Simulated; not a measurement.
# CH₅SSn radical: one molecule under many settings

How do the results and run time of CH₅SSn radical respond when the settings are drawn wide?

Program: an electronic-structure code, Gaussian basis. Level of theory: the settings change from run to run. These are calculated values, not measurements.

## (1) The relaxed structure

An earlier PBE0-D4 in a triple-zeta def2 set relaxation fixed the geometry. Sn takes a core potential in def2 sets; no spin-orbit term is included.

SMILES `C[S][SnH2]`, 8 atoms, charge 0, spin multiplicity 2.

Atoms are counted from 1 here; the program's logs count them from 0.

Bond lengths: C1–S2 1.815 Å, C1–H4 1.090 Å, C1–H5 1.090 Å, C1–H6 1.090 Å, S2–Sn3 2.402 Å, Sn3–H7 1.731 Å, Sn3–H8 1.723 Å. Angles: S2–C1–H4 111.2°, S2–C1–H5 111.4°, S2–C1–H6 106.6°, H4–C1–H5 109.9°, H4–C1–H6 108.6°, H5–C1–H6 108.8°, C1–S2–Sn3 100.8°, S2–Sn3–H7 106.1°, S2–Sn3–H8 104.6°, H7–Sn3–H8 110.0°.

## (2) B2PLYP/STO-3G

Set apart from the defaults: charge -1, multiplicity 1.

Contents of in.yaml:

```yaml
crystal:
  periodic: [false, false, false]
  atoms:
    - {symbol: C, position_ang: [-0.678899, 1.155494, -0.442602]}
    - {symbol: S, position_ang: [-0.981253, -0.130389, 0.801592]}
    - {symbol: Sn, position_ang: [0.670733, -1.758718, 0.178994]}
    - {symbol: H, position_ang: [-0.974033, 0.820151, -1.436370]}
    - {symbol: H, position_ang: [0.366112, 1.464795, -0.450158]}
    - {symbol: H, position_ang: [-1.296840, 2.009761, -0.165405]}
    - {symbol: H, position_ang: [2.127326, -0.872502, -0.120933]}
    - {symbol: H, position_ang: [0.858954, -2.745592, 1.579082]}
basis:
  gaussian: {orbitals: STO-3G}
total_charge: -1
hamiltonian: {xc: {name: B2PLYP}}
```

Command:

```console
$ dft run in.yaml --threads 4 --pin off --events-out ev --progress --plain --max-ram 10444MiB
```

The program printed:

```text
Functional definition: B2PLYP
  name "B2PLYP"
  cite "Grimme, J. Chem. Phys. 124, 034108 (2006) doi:10.1063/1.2148954"
  cite "Becke, Phys. Rev. A 38, 3098 (1988) doi:10.1103/PhysRevA.38.3098"
  cite "Lee, Yang & Parr, Phys. Rev. B 37, 785 (1988) doi:10.1103/PhysRevB.37.785"
  parameter a = 0.53
  parameter c = 0.27
  exchange = (1 - a)*b88_x + a*exact_x
  correlation = (1 - c)*lyp_c + c*(mp2_os + mp2_ss)
597 factors; integrals over basis functions are off by at most 3.2e-5 eV
mean field evaluation 1: about -174119.8778 eV, gradient 1.9e1 eV
mean field evaluation 2: about -174119.8699 eV, gradient 1.9e1 eV
mean field evaluation 4: about -174121.3591 eV, gradient 8.5e-1 eV
mean field evaluation 8: about -174121.3625 eV, gradient 3.2e-3 eV
mean field -174121.36251365 eV, -6398.8420486780 hartree, gradient 1.3e-6 eV, S^2 0.000000; 0 other end points of the search recorded, 0 dependent functions left out
24 core orbitals not correlated: weight in the atoms' cores, before any rotation towards them, 1.000 or more for the frozen orbitals, at most 0.000 for the correlated occupied ones
reference -174121.36263086 eV, -6398.8420529857 hartree; 15, 15 occupied and 7, 7 virtual orbitals, 597 factors
second order -3.53854417 eV of doubles, -0.00000000 eV of singles
Total energy: -174122.31803779 eV, -6398.8771635426 hartree
```

Wall time 0.6 s (4 threads of Arm Neoverse V2, shared host).

## (3) BHLYP/def2-mTZVP

Options: D3(BJ) dispersion.

Edit in.yaml of step 2 so:

```diff
@@ -12,4 +12,5 @@
 basis:
-  gaussian: {orbitals: STO-3G}
-total_charge: -1
-hamiltonian: {xc: {name: B2PLYP}}
+  gaussian: {orbitals: def2-mTZVP}
+magnetization: {spin_polarized: true, initial_magnetization: 1}
+hamiltonian: {xc: {name: BHLYP}, dispersion: d3bj}
+output: {forces: true}
```

Launched as before.

The program printed, cut to the lines that bear on the results:

```text
Functional definition: BHLYP
  name "BHLYP"
  cite "Becke, J. Chem. Phys. 98, 1372 (1993) doi:10.1063/1.464304"
  cite "Becke, Phys. Rev. A 38, 3098 (1988) doi:10.1103/PhysRevA.38.3098"
  cite "Lee, Yang & Parr, Phys. Rev. B 37, 785 (1988) doi:10.1103/PhysRevB.37.785"
[...]
980 factors; integrals over basis functions are off by at most 1.1e-3 eV
[...]
mean field -17782.36205403 eV, -653.4897521678 hartree, gradient 7.6e-5 eV, S^2 0.755300; 0 other end points of the search recorded, 0 dependent functions left out
[...]
reference -17782.36224138 eV, -653.4897590528 hartree; 25, 24 occupied and 67, 68 virtual orbitals, 980 factors
Total energy: -17782.65256073 eV, -653.5004280921 hartree
Atom 0 at    -0.678899     1.155494    -0.442602 Å, force     0.038566     0.402186    -0.332021 eV/Å
Atom 1 at    -0.981253    -0.130389     0.801592 Å, force    -0.138949    -0.103406     0.235329 eV/Å
Atom 2 at     0.670733    -1.758718     0.178994 Å, force     0.146946    -0.134741    -0.013642 eV/Å
Atom 3 at    -0.974033     0.820151    -1.436370 Å, force     0.108001     0.138985     0.290404 eV/Å
Atom 4 at     0.366112     1.464795    -0.450158 Å, force    -0.331877    -0.070645    -0.028504 eV/Å
Atom 5 at    -1.296840     2.009761    -0.165405 Å, force     0.214212    -0.239735    -0.130094 eV/Å
Atom 6 at     2.127326    -0.872502    -0.120933 Å, force    -0.039223    -0.022841     0.017974 eV/Å
Atom 7 at     0.858954    -2.745592     1.579082 Å, force     0.002324     0.030198    -0.039446 eV/Å
Dipole moment:     0.143948     0.053518    -0.325736 e Å
```

Wall time 1.9 s (4 threads of Arm Neoverse V2, shared host).

Largest force 0.523 eV/Å, dipole 1.73 D, ⟨S²⟩ 0.755.

## (4) wB97M-V/def2-TZVPP

Set apart from the defaults: charge +1, multiplicity 1, unrestricted orbitals, atoms shaken by 0.15 Å.

Contents of in.yaml:

```yaml
crystal:
  periodic: [false, false, false]
  atoms:
    - {symbol: C, position_ang: [-0.604580, 1.264796, -0.361662]}
    - {symbol: S, position_ang: [-0.951645, -0.002177, 0.677425]}
    - {symbol: Sn, position_ang: [0.560675, -1.706314, 0.282021]}
    - {symbol: H, position_ang: [-0.923646, 1.110268, -1.435433]}
    - {symbol: H, position_ang: [0.061353, 1.158246, -0.443083]}
    - {symbol: H, position_ang: [-0.993396, 2.149213, -0.002011]}
    - {symbol: H, position_ang: [2.306121, -0.743002, -0.072361]}
    - {symbol: H, position_ang: [0.792591, -2.875151, 1.373325]}
basis:
  gaussian: {orbitals: def2-TZVPP}
total_charge: 1
magnetization: {spin_polarized: true, initial_magnetization: 0}
hamiltonian: {xc: {name: wB97M-V}}
output: {forces: true}
```

Same command.

The program printed, cut to the lines that bear on the results:

```text
Functional definition: wB97M-V
  name "wB97M-V"
  cite "Mardirossian & Head-Gordon, J. Chem. Phys. 144, 214110 (2016) doi:10.1063/1.4952647"
  cite "Becke, J. Chem. Phys. 107, 8554 (1997) doi:10.1063/1.475007"
  cite "Vydrov & Van Voorhis, J. Chem. Phys. 133, 244103 (2010) doi:10.1063/1.3521275"
  # Of w^i u^j: cxij and so on, Table III.
[...]
  gx(w, u) = 1 - cx + cx01*u + cx10*w
  gss(w, u) = css00 + css04*u^4 + css10*w + css20*w^2 + css43*w^4*u^3
  gos(w, u) = cos00 + cos10*w + (cos20 + cos21*u)*w^2 + (cos60 + cos61*u)*w^6
[...]
      + integral(e_c_pw_mod_opposite_spin*gos(b97_w_opposite, b97_u_opposite)) + vv10(b, c)
1198 factors; their error is unknown
272 factors; integrals over basis functions are off by at most 1.2e-5 eV
[...]
mean field -17766.96693944 eV, -652.9239921418 hartree, gradient 4.5e-5 eV, S^2 0.000000; 1 other end points of the search recorded, 0 dependent functions left out
[...]
reference -17766.96699282 eV, -652.9239941034 hartree; 24, 24 occupied and 169, 169 virtual orbitals, 1198 factors
Total energy: -17766.96699282 eV, -652.9239941034 hartree
Atom 0 at    -0.604580     1.264796    -0.361662 Å, force   -49.388695     6.419784     1.377088 eV/Å
Atom 1 at    -0.951645    -0.002177     0.677425 Å, force    -2.289019    -3.395984     2.392785 eV/Å
Atom 2 at     0.560675    -1.706314     0.282021 Å, force     2.667550     3.092658    -0.292338 eV/Å
Atom 3 at    -0.923646     1.110268    -1.435433 Å, force    -0.735607     0.171122     1.257097 eV/Å
Atom 4 at     0.061353     1.158246    -0.443083 Å, force    52.556399    -5.547543    -5.930741 eV/Å
Atom 5 at    -0.993396     2.149213    -0.002011 Å, force    -0.360237     1.817734     0.765394 eV/Å
Atom 6 at     2.306121    -0.743002    -0.072361 Å, force    -2.193724    -1.398181    -0.094337 eV/Å
Atom 7 at     0.792591    -2.875151     1.373325 Å, force    -0.256667    -1.159591     0.525051 eV/Å
Dipole moment:     0.100372    -0.028493    -0.267018 e Å
```

It took 17 s on 4 threads of Arm Neoverse V2, shared host; peak memory 0.81 GiB.

Largest force 53.180 eV/Å, ⟨S²⟩ 0.000.

## (5) wB97X/ANO-RCC-VTZP

Contents of in.yaml:

```yaml
crystal:
  periodic: [false, false, false]
  atoms:
    - {symbol: C, position_ang: [-0.678899, 1.155494, -0.442602]}
    - {symbol: S, position_ang: [-0.981253, -0.130389, 0.801592]}
    - {symbol: Sn, position_ang: [0.670733, -1.758718, 0.178994]}
    - {symbol: H, position_ang: [-0.974033, 0.820151, -1.436370]}
    - {symbol: H, position_ang: [0.366112, 1.464795, -0.450158]}
    - {symbol: H, position_ang: [-1.296840, 2.009761, -0.165405]}
    - {symbol: H, position_ang: [2.127326, -0.872502, -0.120933]}
    - {symbol: H, position_ang: [0.858954, -2.745592, 1.579082]}
basis:
  gaussian: {orbitals: ANO-RCC-VTZP}
magnetization: {spin_polarized: true, initial_magnetization: 1}
hamiltonian: {xc: {name: wB97X}}
output: {forces: true}
```

The command is unchanged.

The program printed, cut to the lines that bear on the results:

```text
Functional definition: wB97X
  name "wB97X"
  cite "Chai & Head-Gordon, J. Chem. Phys. 128, 084106 (2008) doi:10.1063/1.2834918"
  cite "Becke, J. Chem. Phys. 107, 8554 (1997) doi:10.1063/1.475007"
[...]
  # The coefficients of nought are those of the uniform gas.
[...]
      + exact_x_lr(omega)
[...]
      + integral(e_c_pw_opposite_spin*poly(b97_u_opposite, 1, cos1, cos2, cos3, cos4))
1592 factors; their error is unknown
347 factors; integrals over basis functions are off by at most 2.2e-5 eV
[...]
mean field -180061.73937228 eV, -6617.1468717008 hartree, gradient 7.0e-5 eV, S^2 0.755789; 0 other end points of the search recorded, 0 dependent functions left out
[...]
reference -180061.73931556 eV, -6617.1468696165 hartree; 39, 38 occupied and 163, 164 virtual orbitals, 1592 factors
Total energy: -180061.73931556 eV, -6617.1468696165 hartree
Relativity: scalar
Atom 0 at    -0.678899     1.155494    -0.442602 Å, force    -0.019402     0.065779    -0.029015 eV/Å
Atom 1 at    -0.981253    -0.130389     0.801592 Å, force     0.050891    -0.060443    -0.032759 eV/Å
Atom 2 at     0.670733    -1.758718     0.178994 Å, force     0.001111     0.048092     0.078439 eV/Å
Atom 3 at    -0.974033     0.820151    -1.436370 Å, force     0.019214     0.022956     0.067202 eV/Å
Atom 4 at     0.366112     1.464795    -0.450158 Å, force    -0.061683    -0.015950    -0.000544 eV/Å
Atom 5 at    -1.296840     2.009761    -0.165405 Å, force     0.053614    -0.051057    -0.035848 eV/Å
Atom 6 at     2.127326    -0.872502    -0.120933 Å, force    -0.042553    -0.027054    -0.000286 eV/Å
Atom 7 at     0.858954    -2.745592     1.579082 Å, force    -0.001193     0.017677    -0.047189 eV/Å
Dipole moment:     0.137443     0.076240    -0.287237 e Å
```

It took 28 s on 4 threads of Arm Neoverse V2, shared host; peak memory 1.3 GiB.

Largest force 0.092 eV/Å, dipole 1.57 D, ⟨S²⟩ 0.756.

## (6) PBEsol/def2-TZVP

Options: a point charge of 2.00 e beside it, relativity set to scalar.

Edit in.yaml of step 5 so:

```diff
@@ -12,5 +12,5 @@
 basis:
-  gaussian: {orbitals: ANO-RCC-VTZP}
+  gaussian: {orbitals: def2-TZVP, point_charges: [{charge: 2.00, position_ang: [5.388, -0.516, 0.319]}]}
 magnetization: {spin_polarized: true, initial_magnetization: 1}
-hamiltonian: {xc: {name: wB97X}}
+hamiltonian: {xc: {name: PBEsol}, pseudopotentials: {relativity: scalar}}
 output: {forces: true}
```

Launched as before.

The program printed, cut to the lines that bear on the results:

```text
Functional definition: PBEsol
  name "PBEsol"
  cite "Perdew et al., Phys. Rev. Lett. 100, 136406 (2008) doi:10.1103/PhysRevLett.100.136406"
  cite "Perdew, Burke & Ernzerhof, Phys. Rev. Lett. 77, 3865 (1996) doi:10.1103/PhysRevLett.77.3865"
  parent pbesol
[...]
1049 factors; their error is unknown
[...]
mean field -17777.95153350 eV, -653.3276685278 hartree, gradient 2.0e-5 eV, S^2 0.752338; 1 other end points of the search recorded, 0 dependent functions left out
[...]
reference -17777.95158126 eV, -653.3276702830 hartree; 25, 24 occupied and 123, 124 virtual orbitals, 1049 factors
Total energy: -17777.95158126 eV, -653.3276702830 hartree
Relativity: scalar
Atom 0 at    -0.678899     1.155494    -0.442602 Å, force     0.002370    -0.195871     0.172895 eV/Å
Atom 1 at    -0.981253    -0.130389     0.801592 Å, force     0.280304    -0.073829    -0.106057 eV/Å
Atom 2 at     0.670733    -1.758718     0.178994 Å, force    -1.235845    -0.310687    -0.158253 eV/Å
Atom 3 at    -0.974033     0.820151    -1.436370 Å, force    -0.153719    -0.124666    -0.274401 eV/Å
Atom 4 at     0.366112     1.464795    -0.450158 Å, force     0.312101     0.115131     0.005428 eV/Å
Atom 5 at    -1.296840     2.009761    -0.165405 Å, force    -0.230002     0.241609     0.108165 eV/Å
Atom 6 at     2.127326    -0.872502    -0.120933 Å, force     1.648181     0.453671     0.191212 eV/Å
Atom 7 at     0.858954    -2.745592     1.579082 Å, force     0.235862    -0.026843     0.160129 eV/Å
Dipole moment:    -0.967582     0.159492    -0.165111 e Å
```

Wall time 2.2 s (4 threads of Arm Neoverse V2, shared host).

Largest force 1.720 eV/Å, dipole 4.78 D, ⟨S²⟩ 0.752.

(Part 1 of 2 ends here.)
